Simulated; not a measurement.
**CoC+ (quintet): correlated methods under varied settings**

What do other methods and options give for CoC+ (quintet) at this geometry, and how long do they take?

The runs use an electronic-structure code, Gaussian basis; the settings change from run to run.

12 further runs of the same task are left out: 3 for a known fault of the program, 3 that didn't finish, 6 set aside as unsound or not needed.

## 1. The system

The geometry is a PBE0/def2-TZVP stationary point (not a proven minimum) of the parent state, kept for this charge and spin.

2 atoms, charge 1, spin multiplicity 5.

Atoms are counted from 1 here; the program's logs count them from 0.

Bond lengths: Co1–C2 1.616 Å.

## 2. HF/def2-SVP

Input file in.yaml:

```yaml
crystal:
  periodic: [false, false, false]
  atoms:
    - {symbol: Co, position_ang: [0.000000, 0.000000, 0.000000]}
    - {symbol: C, position_ang: [0.000000, 0.000000, 1.616400]}
basis:
  gaussian: {orbitals: def2-SVP, fitting: {mean_field: def2-universal-jkfit}}
total_charge: 1
magnetization: {spin_polarized: false, initial_magnetization: 4}
hamiltonian: {xc: hf}
output: {forces: true, orbitals: {seedname: orbitals}}
```

Run with:

```
$ dft run in.yaml --threads 1 --pin off --events-out ev --progress --plain --max-ram 2393MiB
```

The program printed, shortened:

```text
Functional definition: HF
  name "HF"
  cite "Fock, Z. Phys. 61, 126 (1930) doi:10.1007/BF01340294"
  parent pbe
[...]
339 factors; integrals over basis functions are off by at most 9.8e-2 eV
[...]
mean field -38599.66103662 eV, -1418.5113793057 hartree, gradient 6.4e-6 eV, S^2 6.000000; 16 other end points of the search recorded, 0 dependent functions left out
[...]
reference -38599.66103662 eV, -1418.5113793057 hartree; 18, 14 occupied and 27, 31 virtual orbitals, 339 factors
Total energy: -38599.66103662 eV, -1418.5113793057 hartree
Atom 0 at     0.000000     0.000000     0.000000 Å, force     0.000000    -0.000000    -8.844018 eV/Å
Atom 1 at     0.000000     0.000000     1.616400 Å, force    -0.000000     0.000000     8.844018 eV/Å
Dipole moment:    -0.000000    -0.000000    -0.326726 e Å
```

Run time: 13 s. Hardware: 1 thread of Arm Neoverse N1, shared host.

## 3. MP2 on ROHF/6-31G

Input file in.yaml:

```yaml
crystal:
  periodic: [false, false, false]
  atoms:
    - {symbol: Co, position_ang: [0.000000, 0.000000, 0.000000]}
    - {symbol: C, position_ang: [0.000000, 0.000000, 1.616400]}
basis:
  gaussian: {orbitals: 6-31G}
total_charge: 1
magnetization: {spin_polarized: false, initial_magnetization: 4}
correlation: {method: mp2, electrons: outside_noble_gas}
output: {forces: true}
```

Launched as before.

The program printed, shortened:

```text
Functional definition: HF
  name "HF"
  cite "Fock, Z. Phys. 61, 126 (1930) doi:10.1007/BF01340294"
  parent pbe
[...]
401 factors; integrals over basis functions are off by at most 2.9e-4 eV
[...]
mean field -38599.92631624 eV, -1418.5211281519 hartree, gradient 2.3e-6 eV, S^2 6.000000; 30 other end points of the search recorded, 0 dependent functions left out
[...]
unrestricted determinant -38600.83530757 eV, -1418.5545329671 hartree, S^2 6.7946
10 core orbitals not correlated: weight in the atoms' cores, before any rotation towards them, 0.999 or more for the frozen orbitals, at most 0.001 for the correlated occupied ones
reference -38599.92631624 eV, -1418.5211281519 hartree; 8, 4 occupied and 20, 24 virtual orbitals, 401 factors
second order -5.98985409 eV of doubles, -0.04997398 eV of singles
[...]
Total energy: -38605.96614430 eV, -1418.7430877394 hartree
Atom 0 at     0.000000     0.000000     0.000000 Å, force     0.000000     0.000000    -3.526384 eV/Å
Atom 1 at     0.000000     0.000000     1.616400 Å, force    -0.000000    -0.000000     3.526384 eV/Å
Dipole moment:     0.000000     0.000000    -0.667099 e Å
```

Wall time 18 s (1 thread of Arm Neoverse N1, shared host).

## 4. CCSDT/def2-SVP

Input file in.yaml:

```yaml
crystal:
  periodic: [false, false, false]
  atoms:
    - {symbol: Co, position_ang: [0.000000, 0.000000, 0.000000]}
    - {symbol: C, position_ang: [0.000000, 0.000000, 1.616400]}
basis:
  gaussian: {orbitals: def2-SVP, fitting: {mean_field: def2-universal-jkfit}, point_charges: [{charge: 0.50, position_ang: [2.828, 0.862, -0.173]}]}
total_charge: 1
magnetization: {spin_polarized: true, initial_magnetization: 4}
hamiltonian: {xc: {name: r2SCAN}, pseudopotentials: {relativity: scalar}}
correlation: {method: ccsdt, electrons: outside_noble_gas}
```

Launched as before.

The program printed, shortened:

```text
Functional definition: r2SCAN
  name "r2SCAN"
  cite "Furness, Kaplan, Ning, Perdew & Sun, J. Phys. Chem. Lett. 11, 8208 (2020) doi:10.1021/acs.jpclett.0c02405"
  cite "Furness, Kaplan, Ning, Perdew & Sun, J. Phys. Chem. Lett. 11, 9248 (2020) doi:10.1021/acs.jpclett.0c03077"
  parent r2scan
[...]
339 factors; integrals over basis functions are off by at most 9.8e-2 eV
[...]
mean field -38874.03751657 eV, -1428.5945289648 hartree, gradient 5.6e-9 eV, S^2 6.009887; 9 other end points of the search recorded, 0 dependent functions left out
10 core orbitals not correlated: weight in the atoms' cores, before any rotation towards them, 0.999 or more for the frozen orbitals, at most 0.001 for the correlated occupied ones
reference -38830.23251345 eV, -1426.9847247924 hartree; 8, 4 occupied and 27, 31 virtual orbitals, 339 factors
second order -10.05269162 eV of doubles, -0.67818199 eV of singles
cycle   1  -7.52654841 eV  change     3.1e0 eV  update   3.1e-1
[...]
cycle  16  -9.88413366 eV  change    8.7e-7 eV  update   7.3e-7
Total energy: -38840.11664711 eV, -1427.3479600046 hartree
Relativity: scalar
```

Run time: 4.7 min. Hardware: 1 thread of Arm Neoverse N1, shared host; peak memory 0.33 GiB.

From the report: ⟨S²⟩ of the determinant 6.010 (pure quintet: 6.00); correlation -9.8841 eV; T1 0.103; largest double amplitude 0.17. The orbitals are Kohn-Sham ones, so correlation energy and T1 don't compare with those on Hartree-Fock orbitals.

## 5. All runs side by side

```
                                                                     level         correlated  functions  energy (eV)     time
                                                               HF/def2-SVP                            45  -38599.6610     13 s
                                                         MP2 on ROHF/6-31G  outside noble gas         38  -38605.9661     18 s
CCSDT/def2-SVP (beside a point charge, on r2SCAN orbitals, relativity set)  outside noble gas         45  -38840.1166  4.7 min
```

## 6. Summary of results

| quantity | value |
| --- | --- |
| runs | 3 |
| quickest | HF/def2-SVP, 13 s |
| slowest | CCSDT/def2-SVP (beside a point charge, on r2SCAN orbitals, relativity set), 4.7 min |

**Reading.** Total energies in different bases, with other cores or another treatment of relativity can't be set against each other. CCSDT/def2-SVP (beside a point charge, on r2SCAN orbitals, relativity set) took 22 times as long as HF/def2-SVP; the jobs differ in more than the method.
